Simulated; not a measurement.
**TiClO under changes of volume**

One of the cells (17.144 Å³/atom); the others are scaled copies at fixed shape and fractional positions:

```xyz
6
Lattice="3.3800 0.0000 0.0000 0.0000 3.7900 0.0000 0.0000 0.0000 8.0300" Properties=species:S:1:pos:R:3 pbc="T T T"
Ti    1.6900    0.0000    7.0503
Ti    0.0000    1.8950    0.9797
Cl    0.0000    0.0000    5.4604
Cl    1.6900    1.8950    2.5696
O     0.0000    0.0000    0.5220
O     1.6900    1.8950    7.5080
```

- Program: an electronic-structure code
- Functional: PBEsol
- Potentials or basis: all-electron LAPW, scalar-relativistic
- Basis error allowed: 0.001 eV/atom
- k mesh: 8 × 7 × 4
- Occupations: fermi-dirac, width 0.05 eV
- Spin: no spin polarisation

```tsv
volume (Å³/atom)	energy over the lowest point (meV/atom)	pressure (GPa)	largest force (eV/Å)
16.116	?	?	?
16.459	3.33	2.9	1.854
16.801	0.00	0.4	1.847
17.144	1.71	-1.8	1.838
17.487	7.95	-3.8	1.828
17.830	18.26	-5.6	1.815
18.173	32.22	-7.3	1.802
```

**Question.** What does the run at 16.116 Å³/atom give?

**Answer.** Energy over the lowest point 12.27 meV/atom; pressure 5.6 GPa; largest force 1.859 eV/Å.

Worked out: A Birch-Murnaghan fit of order 3 (a polynomial in V^(-2/3)) to the other rows has its minimum at 16.85 Å³/atom with B0 = V·E''(V) = 114 GPa and B' = 4.3 at fixed shape and positions, which overstates the stiffness. It gives 12.30 meV/atom at 16.116 Å³/atom, against the run's 12.27, and -dE/dV = 5.6 GPa, against 5.6.

Energies are extrapolated to zero smearing.

Run times: 7 timed runs behind this (PBEsol single point; inputs of 6 atoms) needed 42 to 52 s of wall time each (median 48 s), on 4 threads of Arm Neoverse V1. Launch command: `dft run input.yaml --threads 4 --pin off --max-ram 12288MiB --backend cpu --events-out ev --progress --plain --runs-dir out`. The hosts were shared, so the times are rough. The program was a development build.
